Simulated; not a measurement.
Molecular dynamics of RbLaS2

Input:

```yaml
crystal:
  lattice:
    - [-4.296, -2.480297, 7.643333]
    - [4.296, -2.480297, 7.643333]
    - [0.0, 4.960594, 7.643333]
  atoms:
    - { symbol: Rb, position: [-0.0103288, -0.05977598, 0.07010689] }
    - { symbol: La, position: [0.52296455, 0.50971542, 0.47087723] }
    - { symbol: S, position: [0.19400936, 0.24179421, 0.24280942] }
    - { symbol: S, position: [0.76418546, 0.79350285, 0.73602973] }
    - { symbol: Rb, position: [0.53060599, 0.49823404, 0.01083491] }
    - { symbol: La, position: [0.00770355, 0.01160579, 0.50264865] }
    - { symbol: S, position: [0.68829998, 0.78242044, 0.22668533] }
    - { symbol: S, position: [0.15086745, 0.24161885, 0.84770513] }
    - { symbol: Rb, position: [0.5474683, -0.02187146, 0.4972379] }
    - { symbol: La, position: [-0.01764911, 0.50870295, -0.00050485] }
    - { symbol: S, position: [0.69549272, 0.24017728, 0.75116704] }
    - { symbol: S, position: [0.29225062, 0.72152512, 0.26149965] }
    - { symbol: Rb, position: [0.03479727, 0.50691922, 0.46935279] }
    - { symbol: La, position: [0.47323947, 0.01517371, -0.01188835] }
    - { symbol: S, position: [0.22507331, 0.72143684, 0.74241252] }
    - { symbol: S, position: [0.77599303, 0.2656204, 0.23337508] }
basis:
  ecutwfc: 420.0
kpoints:
  mp_grid: { grid: [1, 1, 1] }
hamiltonian:
  xc: pbesol
scf:
  occupations: { method: fermi_dirac, width: 0.05 }
  lower_state_search: "off"
md:
  timestep: 2
  n_steps: 400
  ensemble: nve
  temperature: 2400.0
  initial_velocities: maxwell_boltzmann
  seed: 128108
```

Launched with:

```bash
$ dft run input.yaml --threads 1 --pin off --max-ram 3072MiB --backend cpu --events-out ev --progress --plain --runs-dir out
```

It goes on from the last frame of an earlier run, with new velocities.

Output, in part (step lines):

```
md step     0: t =     0.00 fs  T =  2400.0 K  F+E_penalty+E_count = -44618.90777680 eV  E_kin = 4.653360 eV  conserved = -44614.25441684 eV  (9 SCF iters)
md step     1: t =     2.00 fs  T =  2392.3 K  F+E_penalty+E_count = -44618.89290038 eV  E_kin = 4.638527 eV  conserved = -44614.25437310 eV  (8 SCF iters)
md step     2: t =     4.00 fs  T =  2380.0 K  F+E_penalty+E_count = -44618.86899731 eV  E_kin = 4.614637 eV  conserved = -44614.25436013 eV  (8 SCF iters)
md step     3: t =     6.00 fs  T =  2363.2 K  F+E_penalty+E_count = -44618.83636084 eV  E_kin = 4.581981 eV  conserved = -44614.25437978 eV  (8 SCF iters)
md step     4: t =     8.00 fs  T =  2341.8 K  F+E_penalty+E_count = -44618.79490160 eV  E_kin = 4.540473 eV  conserved = -44614.25442890 eV  (8 SCF iters)
md step     5: t =    10.00 fs  T =  2315.6 K  F+E_penalty+E_count = -44618.74419553 eV  E_kin = 4.489696 eV  conserved = -44614.25449944 eV  (3 SCF iters)
md step     6: t =    12.00 fs  T =  2284.3 K  F+E_penalty+E_count = -44618.68359749 eV  E_kin = 4.429018 eV  conserved = -44614.25457976 eV  (3 SCF iters)
md step     7: t =    14.00 fs  T =  2247.5 K  F+E_penalty+E_count = -44618.61240612 eV  E_kin = 4.357751 eV  conserved = -44614.25465518 eV  (3 SCF iters)
[... lines left out ...]
md step   399: t =   798.00 fs  T =  1364.9 K  F+E_penalty+E_count = -44616.89940342 eV  E_kin = 2.646451 eV  conserved = -44614.25295216 eV  (3 SCF iters)
md step   400: t =   800.00 fs  T =  1329.4 K  F+E_penalty+E_count = -44616.83026403 eV  E_kin = 2.577542 eV  conserved = -44614.25272186 eV  (7 SCF iters)
```

The steps, from the saved trajectory:

| time (fs) | T (K) | potential energy less start (eV) | conserved less start (meV/atom) |
| --- | --- | --- | --- |
| 0.0 | 2400 | 0.000 | 0.00 |
| 26.0 | 1913 | 0.945 | 0.00 |
| 52.0 | 1419 | 1.902 | 0.08 |
| 78.0 | 1959 | 0.856 | 0.00 |
| 104.0 | 1755 | 1.250 | -0.06 |
| 130.0 | 1309 | 2.115 | 0.01 |
| 156.0 | 1806 | 1.150 | -0.04 |
| 182.0 | 1675 | 1.405 | 0.03 |
| 208.0 | 1563 | 1.625 | 0.06 |
| 234.0 | 1849 | 1.068 | 0.00 |
| 260.0 | 1989 | 0.797 | -0.03 |
| 286.0 | 1686 | 1.386 | 0.07 |
| 312.0 | 1800 | 1.163 | 0.00 |
| 338.0 | 1952 | 0.868 | -0.05 |
| 364.0 | 1555 | 1.640 | 0.09 |
| 390.0 | 1898 | 0.974 | 0.03 |
| 416.0 | 2008 | 0.758 | -0.11 |
| 442.0 | 1945 | 0.881 | -0.06 |
| 468.0 | 1946 | 0.879 | -0.03 |
| 494.0 | 1448 | 1.847 | 0.07 |
| 520.0 | 1848 | 1.070 | 0.01 |
| 546.0 | 2045 | 0.688 | 0.00 |
| 572.0 | 1733 | 1.293 | 0.06 |
| 598.0 | 1928 | 0.915 | -0.02 |
| 624.0 | 1792 | 1.179 | 0.06 |
| 650.0 | 1621 | 1.509 | -0.02 |
| 676.0 | 1630 | 1.494 | -0.01 |
| 702.0 | 1666 | 1.424 | 0.01 |
| 728.0 | 1827 | 1.111 | 0.02 |
| 754.0 | 2083 | 0.616 | 0.03 |
| 780.0 | 1825 | 1.115 | -0.02 |

The run went to its last step. The conserved energy stayed within 0.16 meV per atom of its start (net change 0.11 meV per atom), so the integration is sound. A run of 0.8 ps of so small a system gives no equilibrium averages. Limits of this set-up: coarse k mesh.

Mean squared displacements from the first frame to the last, about the centre of mass: Rb 0.54 Å², La 0.06 Å², S 0.36 Å².

Last frame:

```xyz
16
Lattice="-4.2960 -2.4803 7.6433 4.2960 -2.4803 7.6433 0.0000 4.9606 7.6433" Properties=species:S:1:pos:R:3
Rb -0.257 -0.492 -0.433
La -0.108 -0.139 11.384
S 0.167 0.295 5.346
S -0.498 -0.088 17.726
Rb -0.086 -2.167 8.099
La -0.056 2.614 3.878
S 0.250 -2.648 12.863
S -0.238 2.924 9.809
Rb -2.159 1.263 7.571
La 2.325 -1.308 4.119
S -2.220 1.288 12.521
S 1.725 -0.812 9.471
Rb 2.790 1.221 7.647
La -1.906 -1.336 3.724
S 1.273 1.263 13.441
S -2.329 -1.016 9.907
```

The run took 18 min on 1 thread of Arm Neoverse V1, on a shared host, peak memory 0.61 GiB.
